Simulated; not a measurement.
# C2H7GaO3: a spread of methods and bases, part 2 of 2

Gaussian basis; the settings change from run to run. The steps go on from the part before.

**6. wB97X/def2-SVP**

Set apart from the defaults: multiplicity 3, coordinates scaled by 1.25, a point charge of 2.00 e beside it, high accuracy.

File in.yaml:

```yaml
crystal:
  periodic: [false, false, false]
  atoms:
    - {symbol: C, position_ang: [0.435122, -1.697965, 1.640133]}
    - {symbol: O, position_ang: [1.662144, -0.887444, 0.678391]}
    - {symbol: Ga, position_ang: [1.296478, 0.704758, -0.828326]}
    - {symbol: O, position_ang: [3.067211, 1.550525, -1.847253]}
    - {symbol: O, position_ang: [-0.673981, 1.525500, -1.405498]}
    - {symbol: C, position_ang: [-2.217803, 0.991663, -0.757698]}
    - {symbol: H, position_ang: [1.027343, -2.737700, 2.301799]}
    - {symbol: H, position_ang: [-0.581647, -2.213210, 0.878943]}
    - {symbol: H, position_ang: [-0.117318, -0.865570, 2.578985]}
    - {symbol: H, position_ang: [4.088099, 1.048533, -1.465078]}
    - {symbol: H, position_ang: [-3.184852, 1.847480, -1.206299]}
    - {symbol: H, position_ang: [-2.547505, -0.270069, -1.180631]}
    - {symbol: H, position_ang: [-2.253279, 1.003525, 0.612521]}
basis:
  gaussian: {orbitals: def2-SVP, point_charges: [{charge: 2.00, position_ang: [8.333, 0.055, -0.959]}]}
magnetization: {spin_polarized: true, initial_magnetization: 2}
hamiltonian: {xc: {name: wB97X}}
accuracy: high
```

Command:

```sh
$ dft run in.yaml --threads 4 --pin off --events-out ev --progress --plain --max-ram 11315MiB
```

Standard output (excerpt; [...] marks lines left out):

```text
Functional definition: wB97X
  name "wB97X"
  cite "Chai & Head-Gordon, J. Chem. Phys. 128, 084106 (2008) doi:10.1063/1.2834918"
  cite "Becke, J. Chem. Phys. 107, 8554 (1997) doi:10.1063/1.475007"
[...]
  # The coefficients of nought are those of the uniform gas.
[...]
      + exact_x_lr(omega)
[...]
      + integral(e_c_pw_opposite_spin*poly(b97_u_opposite, 1, cos1, cos2, cos3, cos4))
3075 factors; integrals over basis functions are off by at most 9.2e-8 eV
565 factors; integrals over basis functions are off by at most 2.2e-9 eV
[...]
mean field -60681.03788866 eV, -2229.9870113236 hartree, gradient 2.5e-8 eV, S^2 2.034961; 2 other end points of the search recorded, 0 dependent functions left out
reference -60681.03788445 eV, -2229.9870111687 hartree; 38, 36 occupied and 99, 101 virtual orbitals, 3075 factors
Total energy: -60681.03788445 eV, -2229.9870111687 hartree
```

Wall time 1.7 min (4 threads of Intel Xeon Platinum 8259CL at 2.50GHz, shared host); peak memory 1.9 GiB.

⟨S²⟩ 2.035.

**7. revPBE0/aug-cc-pVDZ**

This run has atoms shaken by 0.08 Å, D3(BJ) dispersion.

File in.yaml:

```yaml
crystal:
  periodic: [false, false, false]
  atoms:
    - {symbol: C, position_ang: [0.347673, -1.211556, 1.364124]}
    - {symbol: O, position_ang: [1.456481, -0.791140, 0.712868]}
    - {symbol: Ga, position_ang: [1.070776, 0.549275, -0.710241]}
    - {symbol: O, position_ang: [2.555293, 1.227267, -1.539116]}
    - {symbol: O, position_ang: [-0.566864, 1.282059, -1.146095]}
    - {symbol: C, position_ang: [-1.858080, 0.807962, -0.588658]}
    - {symbol: H, position_ang: [0.979382, -2.350799, 1.960076]}
    - {symbol: H, position_ang: [-0.578835, -1.647701, 0.762179]}
    - {symbol: H, position_ang: [-0.173022, -0.592847, 2.068757]}
    - {symbol: H, position_ang: [3.158435, 0.880150, -1.054447]}
    - {symbol: H, position_ang: [-2.650885, 1.460382, -0.973096]}
    - {symbol: H, position_ang: [-1.897105, -0.291337, -0.971425]}
    - {symbol: H, position_ang: [-1.673903, 0.761593, 0.460338]}
basis:
  gaussian: {orbitals: aug-cc-pVDZ}
hamiltonian: {xc: {name: revPBE0}, dispersion: d3bj}
```

Launched as before.

Standard output (excerpt; [...] marks lines left out):

```text
Functional definition: revPBE0
  name "revPBE0"
  cite "Zhang & Yang, Phys. Rev. Lett. 80, 890 (1998) doi:10.1103/PhysRevLett.80.890"
  cite "Adamo & Barone, J. Chem. Phys. 110, 6158 (1999) doi:10.1063/1.478522"
  cite "Perdew, Burke & Ernzerhof, Phys. Rev. Lett. 77, 3865 (1996) doi:10.1103/PhysRevLett.77.3865"
[...]
1969 factors; their error is unknown
[...]
mean field -60698.47106433 eV, -2230.6276687126 hartree, gradient 6.1e-5 eV, S^2 0.000000; 0 other end points of the search recorded, 0 dependent functions left out
reference -60698.47113773 eV, -2230.6276714102 hartree; 37, 37 occupied and 177, 177 virtual orbitals, 1969 factors
Total energy: -60698.96396301 eV, -2230.6457824052 hartree
```

Run time: 5 s. Hardware: 4 threads of Intel Xeon Platinum 8259CL at 2.50GHz, shared host.

**8. B3LYP5/STO-3G**

Set apart from the defaults: multiplicity 3, a point charge of 2.00 e beside it.

File in.yaml:

```yaml
crystal:
  periodic: [false, false, false]
  atoms:
    - {symbol: C, position_ang: [0.348098, -1.358372, 1.312106]}
    - {symbol: O, position_ang: [1.329715, -0.709955, 0.542713]}
    - {symbol: Ga, position_ang: [1.037183, 0.563806, -0.662661]}
    - {symbol: O, position_ang: [2.453769, 1.240420, -1.477803]}
    - {symbol: O, position_ang: [-0.539185, 1.220400, -1.124398]}
    - {symbol: C, position_ang: [-1.774242, 0.793331, -0.606159]}
    - {symbol: H, position_ang: [0.821875, -2.190160, 1.841439]}
    - {symbol: H, position_ang: [-0.465317, -1.770568, 0.703154]}
    - {symbol: H, position_ang: [-0.093855, -0.692456, 2.063188]}
    - {symbol: H, position_ang: [3.270479, 0.838826, -1.172063]}
    - {symbol: H, position_ang: [-2.547882, 1.477984, -0.965039]}
    - {symbol: H, position_ang: [-2.038004, -0.216056, -0.944505]}
    - {symbol: H, position_ang: [-1.802623, 0.802820, 0.490016]}
basis:
  gaussian: {orbitals: STO-3G, point_charges: [{charge: 2.00, position_ang: [6.866, -0.473, 0.428]}]}
magnetization: {spin_polarized: true, initial_magnetization: 2}
hamiltonian: {xc: {name: B3LYP5}}
```

Same command.

Standard output (excerpt; [...] marks lines left out):

```text
Functional definition: B3LYP5
  name "B3LYP5"
  cite "Stephens, Devlin, Chabalowski & Frisch, J. Phys. Chem. 98, 11623 (1994) doi:10.1021/j100096a001"
  cite "Becke, Phys. Rev. A 38, 3098 (1988) doi:10.1103/PhysRevA.38.3098"
  cite "Lee, Yang & Parr, Phys. Rev. B 37, 785 (1988) doi:10.1103/PhysRevB.37.785"
  cite "Vosko, Wilk & Nusair, Can. J. Phys. 58, 1200 (1980) doi:10.1139/p80-159"
[...]
648 factors; integrals over basis functions are off by at most 4.3e-5 eV
[...]
mean field -59970.77166954 eV, -2203.8852092067 hartree, gradient 1.5e-5 eV, S^2 2.003988; 7 other end points of the search recorded, 0 dependent functions left out
reference -59970.77188622 eV, -2203.8852171692 hartree; 38, 36 occupied and 12, 14 virtual orbitals, 648 factors
Total energy: -59970.77188622 eV, -2203.8852171692 hartree
```

Wall time 7 s (4 threads of Intel Xeon Platinum 8259CL at 2.50GHz, shared host).

⟨S²⟩ 2.004.

**9. RPBE/cc-pVTZ-DK**

Set apart from the defaults: high accuracy, the search for lower states set to full.

Changes to in.yaml since step 8:

```diff
@@ -17,4 +17,5 @@
 basis:
-  gaussian: {orbitals: STO-3G, point_charges: [{charge: 2.00, position_ang: [6.866, -0.473, 0.428]}]}
-magnetization: {spin_polarized: true, initial_magnetization: 2}
-hamiltonian: {xc: {name: B3LYP5}}
+  gaussian: {orbitals: cc-pVTZ-DK}
+hamiltonian: {xc: {name: RPBE}}
+accuracy: high
+scf: {lower_state_search: full}
```

The command is unchanged.

Standard output (excerpt; [...] marks lines left out):

```text
Functional definition: RPBE
  name "RPBE"
  cite "Hammer, Hansen & Nørskov, Phys. Rev. B 59, 7413 (1999) doi:10.1103/PhysRevB.59.7413"
  cite "Perdew, Burke & Ernzerhof, Phys. Rev. Lett. 77, 3865 (1996) doi:10.1103/PhysRevLett.77.3865"
[...]
5265 factors; integrals over basis functions are off by at most 1.9e-8 eV
[...]
mean field -61232.96821068 eV, -2250.2700765460 hartree, gradient 4.1e-8 eV, S^2 0.000000; 2 other end points of the search recorded, 0 dependent functions left out
reference -61232.96821550 eV, -2250.2700767230 hartree; 37, 37 occupied and 254, 254 virtual orbitals, 5265 factors
Total energy: -61232.96821550 eV, -2250.2700767230 hartree
Relativity: scalar
```

Wall time 24 s (4 threads of Intel Xeon Platinum 8259CL at 2.50GHz, shared host); peak memory 2.4 GiB.

**10. LC-wPBE/def2-SVP**

Set apart from the defaults: unrestricted orbitals, a point charge of 1.00 e beside it, relativity set to none.

Changes to in.yaml since step 9:

```diff
@@ -17,5 +17,4 @@
 basis:
-  gaussian: {orbitals: cc-pVTZ-DK}
-hamiltonian: {xc: {name: RPBE}}
-accuracy: high
-scf: {lower_state_search: full}
+  gaussian: {orbitals: def2-SVP, point_charges: [{charge: 1.00, position_ang: [6.825, -0.952, -0.167]}]}
+magnetization: {spin_polarized: true, initial_magnetization: 0}
+hamiltonian: {xc: {name: LC-wPBE}, pseudopotentials: {relativity: none}}
```

The command is unchanged.

Standard output (excerpt; [...] marks lines left out):

```text
Functional definition: LC-wPBE
  name "LC-wPBE"
  cite "Vydrov & Scuseria, J. Chem. Phys. 125, 234109 (2006) doi:10.1063/1.2409292"
  cite "Heyd & Scuseria, J. Chem. Phys. 120, 7274 (2004) doi:10.1063/1.1668634"
  cite "Ernzerhof & Perdew, J. Chem. Phys. 109, 3313 (1998) doi:10.1063/1.476928"
  cite "Perdew, Burke & Ernzerhof, Phys. Rev. Lett. 77, 3865 (1996) doi:10.1103/PhysRevLett.77.3865"
  parent pbe
[...]
1506 factors; their error is unknown
435 factors; integrals over basis functions are off by at most 1.5e-5 eV
[...]
mean field -60684.07616797 eV, -2230.0986660289 hartree, gradient 7.3e-5 eV, S^2 0.000000; 0 other end points of the search recorded, 0 dependent functions left out
reference -60684.07616798 eV, -2230.0986660291 hartree; 37, 37 occupied and 100, 100 virtual orbitals, 1506 factors
Total energy: -60684.07616798 eV, -2230.0986660291 hartree
```

Run time: 3.8 s. Hardware: 4 threads of Intel Xeon Platinum 8259CL at 2.50GHz, shared host.

⟨S²⟩ 0.000.

**11. All runs side by side**

| level | charge | multiplicity | geometry | functions | energy (eV) | time |
| --- | --- | --- | --- | --- | --- | --- |
| r2SCAN0/STO-3G | -1 | 2 | relaxed | 50 | -59975.305 | 7.5 s |
| PBE0/def2-SVPD | -1 | 2 | shaken | 203 | -60677.672 | 14 s |
| B97/6-31G* | 0 | 1 | shaken | 124 | -60693.014 | 4.1 s |
| revPBE/6-31G* | 0 | 1 | relaxed | 124 | -60694.802 | 1.6 s |
| wB97X/def2-SVP | 0 | 3 | scaled, point charge | 137 | -60681.038 | 1.7 min |
| revPBE0/aug-cc-pVDZ | 0 | 1 | shaken | 214 | -60698.964 | 5 s |
| B3LYP5/STO-3G | 0 | 3 | relaxed, point charge | 50 | -59970.772 | 7 s |
| RPBE/cc-pVTZ-DK | 0 | 1 | relaxed | 291 | -61232.968 | 24 s |
| LC-wPBE/def2-SVP | 0 | 1 | relaxed, point charge | 137 | -60684.076 | 3.8 s |

**12. Summary of results**

This closing draws on all 2 parts.

```
                                         quantity                    value
                                             runs                        9
                                         quickest     revPBE/6-31G*, 1.6 s
                                          slowest  wB97X/def2-SVP, 1.7 min
spread of total energies, same state and geometry                 538.2 eV
```

In words: wB97X/def2-SVP took 64 times as long as revPBE/6-31G*. The jobs differ in tasks and options as well as level. The totals spread over 538 eV; they can't be compared across methods or bases. Some of these runs are scalar-relativistic and others not, which shifts the totals of all-electron atoms past neon by several eV an atom and more; core potentials, where a basis has them, take the core out of the total altogether. At the PBE0-D4/def2-TZVP geometry and in the same state, the sound runs without point charges leave forces up to 1.11 eV/Å (revPBE/6-31G*), against 8.4 eV/Å where the atoms were moved.
